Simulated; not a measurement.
**C48H34: a spread of methods and bases**

How do the results and run time of C48H34 respond when the settings are drawn wide?

Computed with an electronic-structure code, Gaussian basis. Level: the settings change from run to run.

### Step 1. The molecule

The structure was relaxed beforehand with PBE-D4/def2-SVP.

82 atoms, charge 0, spin multiplicity 1.

Atoms are counted from 1 here; the program's logs count them from 0.

Bond lengths: C1–C2 1.404 Å, C1–C48 1.404 Å, C1–H49 1.101 Å, C2–C3 1.401 Å, C2–H50 1.101 Å, C3–C4 1.414 Å, C3–H51 1.101 Å, C4–C5 1.483 Å, C4–C47 1.414 Å, C5–C6 1.414 Å, C5–C46 1.414 Å, C6–C7 1.398 Å, C6–H52 1.101 Å, C7–C8 1.414 Å, C7–H53 1.101 Å, C8–C9 1.481 Å, C8–C45 1.414 Å, C9–C10 1.414 Å and more. Angles: C2–C1–C48 119.4°, C2–C1–H49 120.3°, C48–C1–H49 120.3°, C1–C2–C3 120.3°, C1–C2–H50 120.1°, C3–C2–H50 119.6°, C2–C3–C4 121.0°, C2–C3–H51 119.6°, C4–C3–H51 119.4°, C3–C4–C5 121.0°, C3–C4–C47 118.0°, C5–C4–C47 121.0°, C4–C5–C6 121.3°, C4–C5–C46 121.3°, C6–C5–C46 117.4°, C5–C6–C7 121.3°, C5–C6–H52 119.5°, C7–C6–H52 119.2° and more.

### Step 2. BLYP/6-31G*

This run has charge -1, multiplicity 2, density fitting with def2-universal-jkfit, D3(BJ) with three-body dispersion.

Input file in.yaml:

```yaml
crystal:
  periodic: [false, false, false]
  atoms:
    - {symbol: C, position_ang: [16.620228, -0.117089, 0.072889]}
    - {symbol: C, position_ang: [15.913754, -0.230950, -1.135330]}
    - {symbol: C, position_ang: [14.512693, -0.220656, -1.137964]}
    - {symbol: C, position_ang: [13.782864, -0.097651, 0.067176]}
    - {symbol: C, position_ang: [12.300139, -0.087443, 0.064132]}
    - {symbol: C, position_ang: [11.559938, -0.671903, 1.117082]}
    - {symbol: C, position_ang: [10.162316, -0.664106, 1.113389]}
    - {symbol: C, position_ang: [9.434400, -0.067914, 0.057983]}
    - {symbol: C, position_ang: [7.953444, -0.058025, 0.054415]}
    - {symbol: C, position_ang: [7.210462, -1.130326, 0.599678]}
    - {symbol: C, position_ang: [5.813060, -1.122316, 0.593514]}
    - {symbol: C, position_ang: [5.087290, -0.039578, 0.045661]}
    - {symbol: C, position_ang: [3.606422, -0.030399, 0.039811]}
    - {symbol: C, position_ang: [2.878882, 1.173841, 0.179168]}
    - {symbol: C, position_ang: [1.481508, 1.182412, 0.174165]}
    - {symbol: C, position_ang: [0.740404, -0.012318, 0.024975]}
    - {symbol: C, position_ang: [-0.740398, -0.002597, 0.015417]}
    - {symbol: C, position_ang: [-1.473929, 0.918548, 0.797906]}
    - {symbol: C, position_ang: [-2.871287, 0.927226, 0.788981]}
    - {symbol: C, position_ang: [-3.606312, 0.018120, -0.006008]}
    - {symbol: C, position_ang: [-5.086917, 0.029844, -0.018327]}
    - {symbol: C, position_ang: [-5.814250, -0.294281, -1.186783]}
    - {symbol: C, position_ang: [-7.211481, -0.281501, -1.199078]}
    - {symbol: C, position_ang: [-7.953719, 0.054230, -0.043298]}
    - {symbol: C, position_ang: [-9.434409, 0.067556, -0.056613]}
    - {symbol: C, position_ang: [-10.168315, 0.971505, 0.745962]}
    - {symbol: C, position_ang: [-11.565777, 0.984270, 0.733113]}
    - {symbol: C, position_ang: [-12.300567, 0.094448, -0.083639]}
    - {symbol: C, position_ang: [-13.783137, 0.108707, -0.098023]}
    - {symbol: C, position_ang: [-14.519771, 0.398050, 1.074166]}
    - {symbol: C, position_ang: [-15.920729, 0.411568, 1.060710]}
    - {symbol: C, position_ang: [-16.619808, 0.136271, -0.125752]}
    - {symbol: C, position_ang: [-15.903174, -0.152796, -1.298379]}
    - {symbol: C, position_ang: [-14.502224, -0.166501, -1.284437]}
    - {symbol: C, position_ang: [-11.567351, -0.809355, -0.886326]}
    - {symbol: C, position_ang: [-10.169909, -0.822813, -0.872809]}
    - {symbol: C, position_ang: [-7.226116, 0.377144, 1.125381]}
    - {symbol: C, position_ang: [-5.828839, 0.366158, 1.137438]}
    - {symbol: C, position_ang: [-2.872705, -0.902077, -0.789451]}
    - {symbol: C, position_ang: [-1.475408, -0.913599, -0.777488]}
    - {symbol: C, position_ang: [1.467872, -1.216407, -0.115816]}
    - {symbol: C, position_ang: [2.865224, -1.225475, -0.106353]}
    - {symbol: C, position_ang: [5.830297, 1.033923, -0.497258]}
    - {symbol: C, position_ang: [7.227673, 1.023955, -0.494876]}
    - {symbol: C, position_ang: [10.174938, 0.518335, -0.994221]}
    - {symbol: C, position_ang: [11.572518, 0.507102, -0.991923]}
    - {symbol: C, position_ang: [14.509425, 0.015256, 1.275291]}
    - {symbol: C, position_ang: [15.910476, 0.006239, 1.278282]}
    - {symbol: H, position_ang: [17.720786, -0.124701, 0.075156]}
    - {symbol: H, position_ang: [16.459142, -0.337436, -2.085927]}
    - {symbol: H, position_ang: [13.970417, -0.338414, -2.088583]}
    - {symbol: H, position_ang: [12.092805, -1.159145, 1.947764]}
    - {symbol: H, position_ang: [9.619905, -1.114386, 1.958543]}
    - {symbol: H, position_ang: [7.741083, -1.997862, 1.020304]}
    - {symbol: H, position_ang: [5.268845, -1.967567, 1.041233]}
    - {symbol: H, position_ang: [3.421591, 2.121700, 0.313071]}
    - {symbol: H, position_ang: [0.949501, 2.141020, 0.268753]}
    - {symbol: H, position_ang: [-0.936009, 1.630880, 1.441419]}
    - {symbol: H, position_ang: [-3.407935, 1.669657, 1.398675]}
    - {symbol: H, position_ang: [-5.271170, -0.523640, -2.116003]}
    - {symbol: H, position_ang: [-7.741564, -0.500695, -2.138162]}
    - {symbol: H, position_ang: [-9.630682, 1.705634, 1.365054]}
    - {symbol: H, position_ang: [-12.102265, 1.727220, 1.342740]}
    - {symbol: H, position_ang: [-13.983266, 0.587822, 2.016425]}
    - {symbol: H, position_ang: [-16.472268, 0.630310, 1.988356]}
    - {symbol: H, position_ang: [-17.720297, 0.146994, -0.136510]}
    - {symbol: H, position_ang: [-16.440625, -0.360916, -2.236687]}
    - {symbol: H, position_ang: [-13.951206, -0.366791, -2.216080]}
    - {symbol: H, position_ang: [-12.106112, -1.542197, -1.506101]}
    - {symbol: H, position_ang: [-9.634593, -1.566983, -1.481829]}
    - {symbol: H, position_ang: [-7.768701, 0.605585, 2.055074]}
    - {symbol: H, position_ang: [-5.298187, 0.586545, 2.075967]}
    - {symbol: H, position_ang: [-3.410846, -1.636682, -1.407253]}
    - {symbol: H, position_ang: [-0.938300, -1.633603, -1.413090]}
    - {symbol: H, position_ang: [0.924817, -2.168222, -0.216104]}
    - {symbol: H, position_ang: [3.397300, -2.180095, -0.234806]}
    - {symbol: H, position_ang: [5.299757, 1.886023, -0.948389]}
    - {symbol: H, position_ang: [7.771964, 1.884558, -0.912270]}
    - {symbol: H, position_ang: [9.642363, 0.975866, -1.841725]}
    - {symbol: H, position_ang: [12.115530, 0.987011, -1.820301]}
    - {symbol: H, position_ang: [13.964976, 0.140529, 2.223707]}
    - {symbol: H, position_ang: [16.453508, 0.105341, 2.231026]}
basis:
  gaussian: {orbitals: "6-31G*", fitting: {mean_field: def2-universal-jkfit}}
total_charge: -1
magnetization: {spin_polarized: true, initial_magnetization: 1}
hamiltonian: {xc: {name: BLYP}, dispersion: d3bjatm}
```

Started as:

```
$ dft run in.yaml --threads 4 --pin off --events-out ev --progress --plain --max-ram 66560MiB --backend cuda --devices 0, --max-vram 37GiB
```

What it wrote:

```text
Functional definition: BLYP
  name "BLYP"
  cite "Becke, Phys. Rev. A 38, 3098 (1988) doi:10.1103/PhysRevA.38.3098"
  cite "Lee, Yang & Parr, Phys. Rev. B 37, 785 (1988) doi:10.1103/PhysRevB.37.785"
  parameter beta = 0.0042
  parameter a = 0.04918
  parameter b = 0.132
  parameter c = 0.2533
  parameter d = 0.349
  exchange = b88_x(beta = beta)
  correlation = lyp_c(a = a, b = b, c = c, d = d)
4212 factors; integrals over basis functions are off by at most 5.4e-2 eV
mean field evaluation 1: about -50253.2560 eV, gradient 1.0e2 eV
mean field evaluation 2: about -50224.0380 eV, gradient 1.3e2 eV
mean field evaluation 4: about -50306.1719 eV, gradient 1.9e1 eV
mean field evaluation 8: about -50309.3088 eV, gradient 2.0e0 eV
mean field evaluation 16: about -50309.3018 eV, gradient 2.4e-2 eV
mean field evaluation 32: about -50305.6160 eV, gradient 1.2e1 eV
mean field -50309.30184948 eV, -1848.8327420988 hartree, gradient 5.8e-5 eV, S^2 0.750644; 4 other end points of the search recorded, 0 dependent functions left out
reference -50309.30306693 eV, -1848.8327868391 hartree; 162, 161 occupied and 626, 627 virtual orbitals, 4212 factors
Total energy: -50316.01654539 eV, -1849.0795026222 hartree
```

It took 25 s on 1 × H100 (card shared with other runs) with 4 threads of AMD EPYC 7R13, shared host; peak host memory 1.6 GiB.

⟨S²⟩ 0.751.

### Step 3. revPBE0/6-31G*

Set apart from the defaults: charge +1, multiplicity 2, atoms shaken by 0.03 Å, density fitting with def2-universal-jkfit, D3(BJ) dispersion.

Input file in.yaml:

```yaml
crystal:
  periodic: [false, false, false]
  atoms:
    - {symbol: C, position_ang: [16.631386, -0.158392, 0.046141]}
    - {symbol: C, position_ang: [15.931603, -0.229384, -1.129565]}
    - {symbol: C, position_ang: [14.503620, -0.259924, -1.137273]}
    - {symbol: C, position_ang: [13.788878, -0.074791, 0.068384]}
    - {symbol: C, position_ang: [12.325754, -0.083326, 0.111821]}
    - {symbol: C, position_ang: [11.639395, -0.690772, 1.050565]}
    - {symbol: C, position_ang: [10.174228, -0.700057, 1.138426]}
    - {symbol: C, position_ang: [9.396622, -0.036221, 0.039017]}
    - {symbol: C, position_ang: [7.907802, -0.028403, 0.075321]}
    - {symbol: C, position_ang: [7.237866, -1.101131, 0.614415]}
    - {symbol: C, position_ang: [5.812621, -1.084712, 0.586914]}
    - {symbol: C, position_ang: [5.066870, -0.081102, 0.025061]}
    - {symbol: C, position_ang: [3.598830, -0.033275, 0.050827]}
    - {symbol: C, position_ang: [2.936391, 1.132819, 0.160583]}
    - {symbol: C, position_ang: [1.559598, 1.205857, 0.228402]}
    - {symbol: C, position_ang: [0.754250, -0.003237, 0.009705]}
    - {symbol: C, position_ang: [-0.775807, -0.016984, 0.099445]}
    - {symbol: C, position_ang: [-1.472238, 0.922318, 0.765453]}
    - {symbol: C, position_ang: [-2.848004, 0.916618, 0.805044]}
    - {symbol: C, position_ang: [-3.573304, 0.038882, -0.013382]}
    - {symbol: C, position_ang: [-5.088580, 0.060156, -0.036735]}
    - {symbol: C, position_ang: [-5.819875, -0.314844, -1.182806]}
    - {symbol: C, position_ang: [-7.237534, -0.316839, -1.195272]}
    - {symbol: C, position_ang: [-7.906530, 0.017614, -0.052119]}
    - {symbol: C, position_ang: [-9.444060, 0.060602, -0.042792]}
    - {symbol: C, position_ang: [-10.164207, 0.961003, 0.778821]}
    - {symbol: C, position_ang: [-11.599315, 0.944592, 0.735328]}
    - {symbol: C, position_ang: [-12.275845, 0.078083, -0.003463]}
    - {symbol: C, position_ang: [-13.808735, 0.114752, -0.084836]}
    - {symbol: C, position_ang: [-14.490213, 0.364994, 1.021094]}
    - {symbol: C, position_ang: [-15.960836, 0.426676, 1.040597]}
    - {symbol: C, position_ang: [-16.596260, 0.130350, -0.064087]}
    - {symbol: C, position_ang: [-15.881294, -0.178318, -1.303665]}
    - {symbol: C, position_ang: [-14.527601, -0.170799, -1.278119]}
    - {symbol: C, position_ang: [-11.512027, -0.775709, -0.905286]}
    - {symbol: C, position_ang: [-10.180043, -0.770588, -0.862740]}
    - {symbol: C, position_ang: [-7.223769, 0.379169, 1.163723]}
    - {symbol: C, position_ang: [-5.822470, 0.332051, 1.167676]}
    - {symbol: C, position_ang: [-2.914616, -0.915175, -0.815083]}
    - {symbol: C, position_ang: [-1.496803, -0.897812, -0.783669]}
    - {symbol: C, position_ang: [1.466039, -1.215400, -0.103017]}
    - {symbol: C, position_ang: [2.886422, -1.224330, -0.157023]}
    - {symbol: C, position_ang: [5.797211, 0.981325, -0.482990]}
    - {symbol: C, position_ang: [7.219657, 1.010215, -0.514436]}
    - {symbol: C, position_ang: [10.178144, 0.547214, -0.988020]}
    - {symbol: C, position_ang: [11.527590, 0.483870, -1.021351]}
    - {symbol: C, position_ang: [14.484278, 0.013607, 1.244320]}
    - {symbol: C, position_ang: [15.931879, 0.025472, 1.241723]}
    - {symbol: H, position_ang: [17.716732, -0.125903, 0.121671]}
    - {symbol: H, position_ang: [16.467034, -0.342976, -2.077841]}
    - {symbol: H, position_ang: [14.037003, -0.323130, -2.046980]}
    - {symbol: H, position_ang: [12.086802, -1.158578, 1.950416]}
    - {symbol: H, position_ang: [9.621444, -1.116321, 1.983975]}
    - {symbol: H, position_ang: [7.770710, -2.007605, 1.034297]}
    - {symbol: H, position_ang: [5.238514, -1.990885, 1.028054]}
    - {symbol: H, position_ang: [3.437994, 2.133568, 0.259127]}
    - {symbol: H, position_ang: [0.958412, 2.162566, 0.320990]}
    - {symbol: H, position_ang: [-0.936286, 1.640515, 1.372806]}
    - {symbol: H, position_ang: [-3.379606, 1.660505, 1.386341]}
    - {symbol: H, position_ang: [-5.257678, -0.504175, -2.086316]}
    - {symbol: H, position_ang: [-7.777429, -0.502003, -2.098613]}
    - {symbol: H, position_ang: [-9.639128, 1.741204, 1.405659]}
    - {symbol: H, position_ang: [-12.070659, 1.712312, 1.409881]}
    - {symbol: H, position_ang: [-13.992943, 0.594276, 2.018495]}
    - {symbol: H, position_ang: [-16.476827, 0.608772, 2.035667]}
    - {symbol: H, position_ang: [-17.730090, 0.155322, -0.123795]}
    - {symbol: H, position_ang: [-16.466222, -0.355664, -2.242244]}
    - {symbol: H, position_ang: [-13.998809, -0.359270, -2.200946]}
    - {symbol: H, position_ang: [-12.078120, -1.520295, -1.482577]}
    - {symbol: H, position_ang: [-9.634102, -1.588056, -1.476640]}
    - {symbol: H, position_ang: [-7.798434, 0.592854, 2.085614]}
    - {symbol: H, position_ang: [-5.219657, 0.605123, 2.072410]}
    - {symbol: H, position_ang: [-3.397250, -1.610945, -1.423252]}
    - {symbol: H, position_ang: [-0.964467, -1.641865, -1.375041]}
    - {symbol: H, position_ang: [0.912286, -2.176135, -0.257517]}
    - {symbol: H, position_ang: [3.381482, -2.236016, -0.189832]}
    - {symbol: H, position_ang: [5.337250, 1.886478, -0.945971]}
    - {symbol: H, position_ang: [7.774542, 1.855546, -0.932902]}
    - {symbol: H, position_ang: [9.688256, 0.982615, -1.864546]}
    - {symbol: H, position_ang: [12.093437, 0.962182, -1.799409]}
    - {symbol: H, position_ang: [13.978146, 0.221755, 2.233515]}
    - {symbol: H, position_ang: [16.416325, 0.094466, 2.246659]}
basis:
  gaussian: {orbitals: "6-31G*", fitting: {mean_field: def2-universal-jkfit}}
total_charge: 1
magnetization: {spin_polarized: true, initial_magnetization: 1}
hamiltonian: {xc: {name: revPBE0}, dispersion: d3bj}
scf: {omitted_lower_state_checks: [starts]}
output: {forces: true}
```

Launched as before.

What it wrote, cut to the lines that bear on the results:

```text
Functional definition: revPBE0
  name "revPBE0"
  cite "Zhang & Yang, Phys. Rev. Lett. 80, 890 (1998) doi:10.1103/PhysRevLett.80.890"
  cite "Adamo & Barone, J. Chem. Phys. 110, 6158 (1999) doi:10.1063/1.478522"
  cite "Perdew, Burke & Ernzerhof, Phys. Rev. Lett. 77, 3865 (1996) doi:10.1103/PhysRevLett.77.3865"
[...]
4212 factors; integrals over basis functions are off by at most 5.4e-2 eV
[...]
mean field -50300.39223397 eV, -1848.5053197679 hartree, gradient 8.1e-5 eV, S^2 0.756001; 0 other end points of the search recorded, 0 dependent functions left out
[...]
reference -50300.39232404 eV, -1848.5053230779 hartree; 161, 160 occupied and 627, 628 virtual orbitals, 4212 factors
Total energy: -50307.16509026 eV, -1848.7542176458 hartree
Atom 0 at    16.631386    -0.158392     0.046141 Å, force     0.464489     0.765260     1.807323 eV/Å
[...]
Atom 73 at    -0.964467    -1.641865    -1.375041 Å, force     0.057663     0.224958     0.028347 eV/Å
Atom 74 at     0.912286    -2.176135    -0.257517 Å, force     0.556862     0.925391     0.302304 eV/Å
Atom 75 at     3.381482    -2.236016    -0.189832 Å, force    -0.338819     1.361776    -0.213298 eV/Å
Atom 76 at     5.337250     1.886478    -0.945971 Å, force    -0.062186    -0.972347     0.427362 eV/Å
Atom 77 at     7.774542     1.855546    -0.932902 Å, force    -0.404429    -0.196660     0.088040 eV/Å
Atom 78 at     9.688256     0.982615    -1.864546 Å, force    -0.080802    -0.023970     0.303541 eV/Å
Atom 79 at    12.093437     0.962182    -1.799409 Å, force     0.053271     0.116862    -0.446469 eV/Å
Atom 80 at    13.978146     0.221755     2.233515 Å, force     0.450849    -0.398774    -1.305005 eV/Å
Atom 81 at    16.416325     0.094466     2.246659 Å, force    -0.145500     0.036209    -1.121096 eV/Å
Dipole moment:     0.722385     0.031686     0.018504 e Å
Checks for a lower state left out: starts
```

Wall time 49 s (1 × H100 (card shared with other runs) with 4 threads of AMD EPYC 7R13, shared host); peak host memory 3.2 GiB.

Largest force 7.443 eV/Å, ⟨S²⟩ 0.756.

(Part 1 of 2 ends here.)
